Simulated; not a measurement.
**Al2O3: properties at the relaxed cell**

This session takes Al2O3 and sets out to compute bands, density of states and charges, locate the band edges and the effective masses and compare with the cell as listed.

Program: an electronic-structure code. Level of theory: DFT PBE, scalar-relativistic, plane waves, PAW. These are calculated values, not measurements.

## Step 1: The starting structure

Symmetry: Pbcn, No. 60, orthorhombic system. The conventional cell has a = 7.091 Å, b = 4.848 Å, c = 4.987 Å, α = 90.00°, β = 90.00°, γ = 90.00°. Around Al (site symmetry 1) lie 6 O at 1.87 to 2.03 Å. O (site symmetry 1) is surrounded by 4 Al at 1.89 to 2.03 Å. O (site symmetry 2) has 4 Al at 1.87 to 1.97 Å as nearest neighbours.

Coordinates:

```cif
data_structure
_symmetry_space_group_name_H-M 'Pbcn'
_symmetry_Int_Tables_number 60
_cell_length_a 7.0913
_cell_length_b 4.8476
_cell_length_c 4.9874
_cell_angle_alpha 90.000
_cell_angle_beta 90.000
_cell_angle_gamma 90.000
_cell_volume 171.44
loop_
_atom_site_label
_atom_site_type_symbol
_atom_site_symmetry_multiplicity
_atom_site_Wyckoff_symbol
_atom_site_fract_x
_atom_site_fract_y
_atom_site_fract_z
_atom_site_occupancy
Al1 Al 8 d 0.39045 0.25215 0.03055 1
O1 O 8 d 0.65400 0.10697 0.10198 1
O2 O 4 c 0.00000 0.04945 0.25000 1
```

It goes back to an entry of the Materials Project, which need not be the stable form.

This cell was relaxed beforehand with the same method: volume 8.57 Å³/atom, gap on the mesh 5.31 eV.

## Step 2: Electronic structure at the relaxed geometry

Input file input.yaml:

```yaml
crystal:
  lattice:
    - [7.0912911316, 0.0, 0.0]
    - [0.0, 4.8475683369, 0.0]
    - [0.0, 0.0, 4.9873902205]
  atoms:
    - { symbol: Al, position: [0.3904511748, 0.2521508468, 0.030545706] }
    - { symbol: Al, position: [0.6095488252, 0.2521508468, 0.469454294] }
    - { symbol: Al, position: [0.1095488252, 0.2478491532, 0.530545706] }
    - { symbol: Al, position: [0.8904511748, 0.2478491532, 0.969454294] }
    - { symbol: Al, position: [0.6095488252, 0.7478491532, 0.969454294] }
    - { symbol: Al, position: [0.3904511748, 0.7478491532, 0.530545706] }
    - { symbol: Al, position: [0.8904511748, 0.7521508468, 0.469454294] }
    - { symbol: Al, position: [0.1095488252, 0.7521508468, 0.030545706] }
    - { symbol: O, position: [0.6539986656, 0.1069697581, 0.1019782641] }
    - { symbol: O, position: [0.3460013344, 0.1069697581, 0.3980217359] }
    - { symbol: O, position: [0.8460013344, 0.3930302419, 0.6019782641] }
    - { symbol: O, position: [0.1539986656, 0.3930302419, 0.8980217359] }
    - { symbol: O, position: [0.3460013344, 0.8930302419, 0.8980217359] }
    - { symbol: O, position: [0.6539986656, 0.8930302419, 0.6019782641] }
    - { symbol: O, position: [0.1539986656, 0.6069697581, 0.3980217359] }
    - { symbol: O, position: [0.8460013344, 0.6069697581, 0.1019782641] }
    - { symbol: O, position: [0.0, 0.0494463152, 0.25] }
    - { symbol: O, position: [0.5, 0.4505536848, 0.75] }
    - { symbol: O, position: [0.0, 0.9505536848, 0.75] }
    - { symbol: O, position: [0.5, 0.5494463152, 0.25] }
basis:
  ecutwfc: 420
kpoints:
  mp_grid: { grid: [4, 6, 6] }
  band_path:
    path:
      - [[0.0, 0.0, 0.0], [0.5, 0.0, 0.0], [0.5, 0.5, 0.0], [0.0, 0.5, 0.0], [0.0, 0.0, 0.0], [0.0, 0.0, 0.5], [0.5, 0.0, 0.5], [0.5, 0.5, 0.5], [0.0, 0.5, 0.5], [0.0, 0.0, 0.5]]
      - [[0.5, 0.0, 0.0], [0.5, 0.0, 0.5]]
      - [[0.0, 0.5, 0.0], [0.0, 0.5, 0.5]]
      - [[0.5, 0.5, 0.0], [0.5, 0.5, 0.5]]
    npoints: 10
hamiltonian:
  xc: pbe
scf:
  occupations: { method: gaussian, width: 0.02 }
  n_extra_bands: 50
output:
  forces: true
  stress: true
  eigenvalues: true
  populations: true
  dos: { projected: true, de: 0.02, nscf_kmesh: { grid: [6, 9, 9] } }
  bader: false
```

Started as:

```sh
> dft run input.yaml --threads 4 --pin off --max-ram 10240MiB --backend cpu --events-out ev --progress --plain --runs-dir out
```

Output:

```text
Warning: RAYON_NUM_THREADS=4 ignored (pool sized by the plan → 4); use --threads N
scf.n_extra_bands = 50 over 48 filled bands (N_el = 96.0): the run solves 98 bands
Engine: dft, aarch64-unknown-linux-gnu
Pseudopotentials: kind: paw
Pseudopotential: Al, paw, valence charge 3, recommended cutoff 420 eV (normal), Al.paw
Pseudopotential: O, paw, valence charge 6, recommended cutoff 420 eV (normal), O.paw
Functional definition: PBE
  parameter kappa = 0.804
  parameter beta = 0.06672455060314922
  exchange = pbe_x(kappa = kappa, mu = beta*pi^2/3)
  correlation = pbe_c(beta = beta)
Crystal: 20 atoms, lattice volume = 171.444 Å³
Basis set: ecut = 420 eV, 3351 PW (Γ), exchange–correlation on 96×72×72 points (8 copies of the dense FFT grid, shifted against one another)
Bands: 98, of which v1, the nominal top of the filled ones, is band 48 counted from 1 (47 counted from 0)
Symmetry: 8 space group operations
Space group: Pbcn (ITA 60), of the structure as read, at distance tolerance 5.6e-5 Å
k-points: 48 of 144
Non-local potential: Al, projectors of the file, l = 0: 2, l = 1: 2, l = 2: 1
Non-local potential: O, projectors of the file, l = 0: 2, l = 1: 2, l = 2: 1
PAW form: soft (Blöchl's): semilocal exchange-correlation on the pseudo side does not see the compensation charge
PAW one-centre angular grid: Al, 110 points (default); XC on 64 Gauss nodes
PAW one-centre angular grid: O, 110 points (default); XC on 64 Gauss nodes
Initial density: superposition of atomic densities (neutral atoms: chi_scale 0, normalization atom), corrected by the library's trained network
Initial wavefunctions: pseudopotential atomic-orbital guess
Functional: x = pbe(κ = 0.804, μ = 0.2195149727645171), c = pbe(β = 0.06672455060314922)
SCF iter   1: F=—  HF=-11137.350142 eV  |F-HF|=—  |Δ(HF+E_count)|=         —  Δρ=2.14e-3  dr2=4.80e-3  ethr=1.77e-3  ⟨swp⟩=5.5  Hψ=21482  notcnv=0  defer=1029
preconditioner: auto → Resta (q_TF=auto, 2.477 Å⁻¹)  ε∞=2.8  [insulator: Δε(μ)=5.301 eV  Ē_g=20.506 eV  σ=0.020 eV  W_gap=1.00  n_scr=36 (ndim 8)  ℏωp=27.8 eV  f_vac=0.000  D(μ)=0.00/eV (n_scr^D=0)  ε∞_Penn≈2.8]
SCF iter   2: F=—  HF=-11137.351189 eV  |F-HF|=—  |Δ(HF+E_count)|=   1.05e-3  Δρ=1.08e-3  dr2=1.13e-3  ethr=5.00e-6  ⟨swp⟩=2.0  Hψ=7600  notcnv=0  defer=1960
SCF iter   3: F=—  HF=-11137.352435 eV  |F-HF|=—  |Δ(HF+E_count)|=   1.25e-3  Δρ=1.83e-4  dr2=5.53e-5  ethr=1.18e-6  ⟨swp⟩=2.0  Hψ=4441  notcnv=0  defer=1960
SCF iter   4: F=—  HF=-11137.352589 eV  |F-HF|=—  |Δ(HF+E_count)|=   1.53e-4  Δρ=3.80e-5  dr2=3.04e-6  ethr=5.76e-8  ⟨swp⟩=2.0  Hψ=4315  notcnv=0  defer=1960
SCF iter   5: F=—  HF=-11137.352589 eV  |F-HF|=—  |Δ(HF+E_count)|=   1.75e-8  Δρ=8.07e-6  dr2=1.21e-7  ethr=3.17e-9  ⟨swp⟩=2.1  Hψ=4255  notcnv=0  defer=1960
SCF iter   6: F=-11137.352589 eV  HF=-11137.352589 eV  |F-HF|=6.78e-10  |Δ(HF+E_count)|=   8.75e-9  Δρ=1.78e-6  dr2=3.85e-9  ethr=1.04e-10  ⟨swp⟩=12.1  Hψ=27489  notcnv=0
SCF 1 converged in 6 iterations: F = -11137.352589 eV  dr2 = 3.85e-9
NSCF: frozen V_eff on 124 k-points
NSCF: frozen V_eff on 100 k-points
SCF converged after 6 iterations
Free energy (F): -11137.352589 eV
Harris-Foulkes:  -11137.352589 eV  (|F-HF|=6.78e-10)
Internal energy: -11137.352589 eV  (E = F + TS)
E sigma→0 (E₀):  -11137.352589 eV
Fermi energy:    10.561658 eV
--- Per-component energies (eV) ---
  E_band       = 151.190596
  E_kinetic    = 2355.564381
  E_local      = -3901.461927  (includes V_loc(G=0)·N_el)
  E_nonlocal   = 646.235653
  E_hartree    = 1452.936766
  E_xc         = -1224.579894
  E_vxc        = -1390.969653  (∫ρ·V_xc dr)
  E_paw        = -5640.903969  (= ΣΔE_a)
  E_vpaw       = -464.081464  (= ΣTr[D̂ρ^β])
  E_aug_tail   = 0.030244  (compensation charges beyond the density's cutoff)
  E_ewald      = -4825.173844
  E_smearing   = -0.000000  (= −TS)
  E_closure    = -0.000000  (closes the sum)
  Σ components = -11137.352589   (vs F -11137.352589, Δ=0.00e0)
--- Forces (eV/Å), atoms counted from 1 ---
  atom   1  Al     0.00219339    -0.00225877    -0.00075133
  atom   2  Al    -0.00219339    -0.00225877     0.00075133
  atom   3  Al    -0.00219339     0.00225877    -0.00075133
  atom   4  Al     0.00219339     0.00225877     0.00075133
  atom   5  Al    -0.00219339     0.00225877     0.00075133
  atom   6  Al     0.00219339     0.00225877    -0.00075133
  atom   7  Al     0.00219339    -0.00225877     0.00075133
  atom   8  Al    -0.00219339    -0.00225877    -0.00075133
  atom   9  O     -0.00087853    -0.00031136    -0.00068956
  atom  10  O      0.00087853    -0.00031136     0.00068956
  atom  11  O      0.00087853     0.00031136    -0.00068956
  atom  12  O     -0.00087853     0.00031136     0.00068956
  atom  13  O      0.00087853     0.00031136     0.00068956
  atom  14  O     -0.00087853     0.00031136    -0.00068956
  atom  15  O     -0.00087853    -0.00031136     0.00068956
  atom  16  O      0.00087853    -0.00031136    -0.00068956
  atom  17  O      0.00000000    -0.00143319     0.00000000
  atom  18  O     -0.00000000     0.00143319     0.00000000
  atom  19  O      0.00000000     0.00143319     0.00000000
  atom  20  O     -0.00000000    -0.00143319     0.00000000
  max |Σ_I F_I| component: 1.08e-18 eV/Å
--- Stress (GPa, compression-positive) ---
        0.001196       0.000000       0.000000
        0.000000      -0.013587       0.000000
        0.000000       0.000000       0.015137
  P = ⅓ Tr σ = 0.0009 GPa (0.009 kbar)
--- Band table (eV; the first three rows and the last of 48) ---
  k-point 0: bands = ["-11.2638", "-10.1691", "-9.4423", "-9.1949", "-9.1331", "-8.9340", "-8.6848", "-8.5583", "-8.5392", "-8.4786", "-8.4456", "-8.1686", "1.7126", "1.7316", "1.7785", "1.7831", "2.7375", "2.9045", "2.9258", "3.0514", "3.2201", "3.2277", "3.4926", "3.6756", "3.7908", "3.9350", "4.6945", "5.2614", "5.3228", "5.6724", "5.6950", "5.9093", "5.9915", "6.0508", "6.3513", "6.4370", "6.7944", "6.8423", "7.1185", "7.1278", "7.1308", "7.3342", "7.3352", "7.3822", "7.3918", "7.7400", "7.7569", "7.9056", "13.2178", "16.2146", "16.4306", "16.8370", "17.4622", "17.4837", "17.8201", "18.4106", "18.4278", "18.5415", "18.9613", "19.0461", "19.0770", "19.9243", "19.9864", "20.0138", "20.0852", "20.2549", "20.6415", "20.7794", "20.8229", "21.1893", "21.2125", "21.3084", "21.3609", "22.4706", "22.4988", "22.7397", "22.8413", "22.8464", "22.9012", "23.3775", "23.8641", "23.9286", "24.1181", "24.8945", "25.0576", "25.1949", "25.2287", "25.3009", "26.4105", "26.5601", "27.3159", "27.5391", "27.5548", "27.6110", "27.8304", "28.0133", "28.1822", "28.4214"]
  k-point 1: bands = ["-11.1722", "-10.0903", "-9.4964", "-9.3903", "-9.0943", "-8.8435", "-8.7722", "-8.6452", "-8.5793", "-8.4614", "-8.3614", "-8.1931", "1.6866", "1.6962", "1.9644", "2.1500", "2.4808", "2.8669", "2.9621", "3.0443", "3.2124", "3.3615", "3.5464", "3.5904", "4.0237", "4.2141", "4.7280", "5.0748", "5.3574", "5.5836", "5.8288", "5.8606", "5.9986", "6.0541", "6.2490", "6.4503", "6.5760", "6.8022", "6.8479", "6.9105", "7.1555", "7.2334", "7.3900", "7.4141", "7.4608", "7.5793", "7.7363", "7.8558", "13.6548", "16.3716", "16.5740", "16.7621", "17.0114", "17.7260", "17.7446", "18.0516", "18.4576", "18.7871", "18.9208", "18.9899", "19.1905", "19.5984", "19.7564", "20.0377", "20.3376", "20.3840", "20.5936", "20.8112", "20.8519", "21.3475", "21.4027", "21.4738", "21.5010", "22.0949", "22.6696", "22.7155", "22.9115", "22.9735", "22.9977", "23.3415", "23.8698", "23.9287", "24.0243", "24.6893", "24.7882", "24.8269", "24.8455", "25.6693", "26.3494", "26.6245", "26.6664", "26.9214", "26.9823", "27.4752", "28.1139", "28.3021", "28.5225", "28.6677"]
  k-point 2: bands = ["-10.9065", "-9.9956", "-9.8647", "-9.2477", "-9.1341", "-8.9873", "-8.8874", "-8.6890", "-8.5379", "-8.4168", "-8.3350", "-8.2697", "1.6209", "1.8822", "2.0532", "2.4709", "2.7139", "2.8464", "2.9947", "3.0230", "3.2555", "3.3823", "3.6953", "4.1149", "4.3305", "4.6341", "4.7482", "4.8275", "5.1572", "5.3071", "5.5982", "5.6602", "5.7279", "5.9822", "6.2242", "6.3555", "6.5784", "6.6702", "6.7350", "6.7512", "6.8577", "6.9122", "7.2323", "7.3856", "7.6123", "7.6744", "7.6941", "7.8082", "14.6451", "16.3086", "16.6611", "16.8716", "16.9117", "16.9221", "17.9385", "18.0150", "18.4009", "18.7508", "19.0723", "19.3216", "19.3500", "19.6112", "19.7105", "19.7203", "20.0338", "20.1804", "20.6693", "20.6855", "20.8114", "21.3421", "21.7230", "21.9053", "22.0791", "22.1535", "22.7474", "22.7947", "22.8333", "23.1025", "23.2089", "23.5164", "23.6893", "23.8086", "24.0315", "24.1724", "24.3121", "24.3675", "24.4175", "25.6832", "25.9211", "26.1141", "26.4339", "26.5611", "26.9099", "27.0437", "27.7328", "28.1469", "28.8883", "29.0097"]
  k-point 47: bands = ["-9.7013", "-9.7013", "-9.7013", "-9.7013", "-9.3686", "-9.3686", "-9.3686", "-9.3686", "-8.3577", "-8.3577", "-8.3577", "-8.3577", "2.0714", "2.0714", "2.0714", "2.0714", "3.1548", "3.1548", "3.1548", "3.1548", "3.9247", "3.9247", "3.9247", "3.9247", "4.4556", "4.4556", "4.4556", "4.4556", "5.4545", "5.4545", "5.4545", "5.4545", "6.1877", "6.1877", "6.1877", "6.1877", "6.4936", "6.4936", "6.4936", "6.4936", "7.0973", "7.0973", "7.0973", "7.0973", "7.4020", "7.4020", "7.4020", "7.4020", "16.6341", "16.6341", "16.6341", "16.6341", "17.1478", "17.1478", "17.1478", "17.1478", "18.0420", "18.0420", "18.0420", "18.0420", "19.1126", "19.1126", "19.1126", "19.1126", "21.0534", "21.0534", "21.0534", "21.0534", "21.8709", "21.8709", "21.8709", "21.8709", "22.1035", "22.1035", "22.1035", "22.1035", "22.8936", "22.8936", "22.8936", "22.8936", "23.8507", "23.8507", "23.8507", "23.8507", "24.4304", "24.4304", "24.4304", "24.4304", "26.3247", "26.3247", "26.3247", "26.3247", "27.3813", "27.3813", "27.3813", "27.3813", "29.8117", "29.8117"]
--- Löwdin populations: 20 sites ---
  site symbol       q [e]
     0     Al      1.7310
     1     Al      1.7310
     2     Al      1.7310
     3     Al      1.7310
     4     Al      1.7310
     5     Al      1.7310
     6     Al      1.7310
     7     Al      1.7310
     8      O      6.7795
     9      O      6.7795
    10      O      6.7795
    11      O      6.7795
    12      O      6.7795
    13      O      6.7795
    14      O      6.7795
    15      O      6.7795
    16      O      6.7956
    17      O      6.7956
    18      O      6.7956
    19      O      6.7956
  spilling = 0.007645 (of n_electrons = 96.000000)
```

Wall time 56 s (4 threads of Arm Neoverse V2, shared host); peak memory 1.5 GiB.

By site:

```
atom  Löwdin electrons
 Al1              1.73
 Al2              1.73
 Al3              1.73
 Al4              1.73
 Al5              1.73
 Al6              1.73
 Al7              1.73
 Al8              1.73
  O9              6.78
 O10              6.78
 O11              6.78
 O12              6.78
 O13              6.78
 O14              6.78
 O15              6.78
 O16              6.78
 O17              6.80
 O18              6.80
 O19              6.80
 O20              6.80
```

The Löwdin counts miss 0.73 of the 96 electrons, which the atomic orbitals do not span, so they are no charges.

From bands.tsv, the levels nearest the gap at the path's corners, in eV from the valence-band top:

```
point  band 45  band 46  band 47  band 48  band 49  band 50  band 51  band 52
    Γ    -0.51    -0.17    -0.15     0.00     5.31     8.31     8.53     8.93
    X    -0.30    -0.30    -0.12    -0.12     6.83     6.83     9.39     9.39
    S    -0.27    -0.27    -0.21    -0.21     8.36     8.36     8.42     8.42
    Y    -0.49    -0.49    -0.13    -0.13     7.81     7.81     8.60     8.60
    Γ    -0.51    -0.17    -0.15     0.00     5.31     8.31     8.53     8.93
    Z    -0.29    -0.29    -0.12    -0.12     7.86     7.86     8.49     8.49
    U    -0.32    -0.32    -0.32    -0.32     8.33     8.33     8.33     8.33
    R    -0.50    -0.50    -0.50    -0.50     8.73     8.73     8.73     8.73
    T    -0.27    -0.27    -0.27    -0.27     8.92     8.92     8.92     8.92
    Z    -0.29    -0.29    -0.12    -0.12     7.86     7.86     8.49     8.49
    X    -0.30    -0.30    -0.12    -0.12     6.83     6.83     9.39     9.39
    U    -0.32    -0.32    -0.32    -0.32     8.33     8.33     8.33     8.33
    Y    -0.49    -0.49    -0.13    -0.13     7.81     7.81     8.60     8.60
    T    -0.27    -0.27    -0.27    -0.27     8.92     8.92     8.92     8.92
    S    -0.27    -0.27    -0.21    -0.21     8.36     8.36     8.42     8.42
    R    -0.50    -0.50    -0.50    -0.50     8.73     8.73     8.73     8.73
```

Highest filled and lowest empty level along the path:

```
distance (1/Å)  highest filled (eV)  lowest empty (eV)
          0.00                 0.00               5.31
          0.18                -0.16               5.63
          0.35                -0.14               6.38
          0.57                -0.13               6.91
          0.83                -0.20               7.52
          1.09                -0.21               8.36
          1.27                -0.18               8.10
          1.45                -0.14               7.85
          1.66                -0.11               7.20
          1.92                -0.04               5.94
          2.18                 0.00               5.31
          2.43                -0.06               5.92
          2.69                -0.10               7.19
          2.90                -0.11               7.88
          3.08                -0.18               8.03
          3.26                -0.32               8.33
          3.51                -0.36               8.46
          3.77                -0.47               8.69
          3.99                -0.41               8.74
          4.17                -0.26               8.83
          4.35                -0.27               8.92
          4.61                -0.21               8.41
          4.86                -0.13               7.94
          5.06                -0.12               6.85
          5.31                -0.19               7.33
          5.56                -0.30               8.12
          5.75                -0.13               7.85
          6.00                -0.14               8.19
          6.25                -0.27               8.92
          6.44                -0.29               8.33
          6.70                -0.42               8.56
```

States per cell in windows of 1 eV, from dos.tsv and pdos.tsv (zero at the valence-band top):

| from | to | total | Al 3s | Al 3p | O 2s | O 2p |
| --- | --- | --- | --- | --- | --- | --- |
| -6 | -5 | 9.53 | 1.18 | 0.95 | 0.28 | 7.08 |
| -5 | -4 | 8.52 | 0.34 | 1.25 | 0.31 | 6.56 |
| -4 | -3 | 8.55 | 0.27 | 1.00 | 0.30 | 6.90 |
| -3 | -2 | 10.59 | 0.23 | 0.90 | 0.18 | 9.18 |
| -2 | -1 | 15.62 | 0.14 | 0.72 | 0.12 | 14.44 |
| -1 | 0 | 15.85 | 0.11 | 0.37 | 0.05 | 15.13 |
| 0 | 1 | 0.01 | 0.00 | 0.00 | 0.00 | 0.01 |
| 1 | 2 | 0.00 | 0.00 | 0.00 | 0.00 | 0.00 |
| 2 | 3 | 0.00 | 0.00 | 0.00 | 0.00 | 0.00 |
| 3 | 4 | 0.00 | 0.00 | 0.00 | 0.00 | 0.00 |
| 4 | 5 | 0.00 | 0.00 | 0.00 | 0.00 | 0.00 |
| 5 | 6 | 0.09 | 0.04 | 0.01 | 0.04 | 0.01 |
| 6 | 7 | 0.50 | 0.16 | 0.10 | 0.17 | 0.06 |
| 7 | 8 | 1.30 | 0.32 | 0.35 | 0.37 | 0.23 |
| 8 | 9 | 5.87 | 1.48 | 2.14 | 0.93 | 0.79 |
| 9 | 10 | 7.68 | 2.61 | 2.39 | 0.83 | 1.10 |

A further 27 or so states lie below the table's range.

## Step 3: Band edges anywhere in the zone

Changes to input.yaml since step 2:

```diff
@@ -30,9 +30,3 @@
   mp_grid: { grid: [4, 6, 6] }
-  band_path:
-    path:
-      - [[0.0, 0.0, 0.0], [0.5, 0.0, 0.0], [0.5, 0.5, 0.0], [0.0, 0.5, 0.0], [0.0, 0.0, 0.0], [0.0, 0.0, 0.5], [0.5, 0.0, 0.5], [0.5, 0.5, 0.5], [0.0, 0.5, 0.5], [0.0, 0.0, 0.5]]
-      - [[0.5, 0.0, 0.0], [0.5, 0.0, 0.5]]
-      - [[0.0, 0.5, 0.0], [0.0, 0.5, 0.5]]
-      - [[0.5, 0.5, 0.0], [0.5, 0.5, 0.5]]
-    npoints: 10
+  band_path: { path: [VBM, CBM], npoints: 2 }
 hamiltonian:
@@ -41,9 +35,11 @@
   occupations: { method: gaussian, width: 0.02 }
-  n_extra_bands: 50
 output:
-  forces: true
-  stress: true
+  forces: false
+  stress: false
   eigenvalues: true
-  populations: true
-  dos: { projected: true, de: 0.02, nscf_kmesh: { grid: [6, 9, 9] } }
-  bader: false
+checkpoint:
+  read: start.run
+  write: ck
+  compress: false
+  write_wavefunctions: false
+  write_every: 100000
```

Started as:

```sh
> dft run input.yaml --threads 4 --pin off --max-ram 10240MiB --backend cpu --events-out ev --progress --plain --runs-dir out
```

Output, cut to the lines that bear on the results:

```text
[...]
SCF converged after 2 iterations
Free energy (F): -11137.352497 eV
[...]
E sigma→0 (E₀):  -11137.352497 eV
Fermi energy:    10.561705 eV
[...]
--- Band table (eV; the first three rows and the last of 48) ---
[...]
```

Run time: 28 s. Hardware: 4 threads of Arm Neoverse V2, shared host; peak memory 0.77 GiB.

start.run is the saved state of the run that this one goes on from.

(Continued in part 2 of 2.)
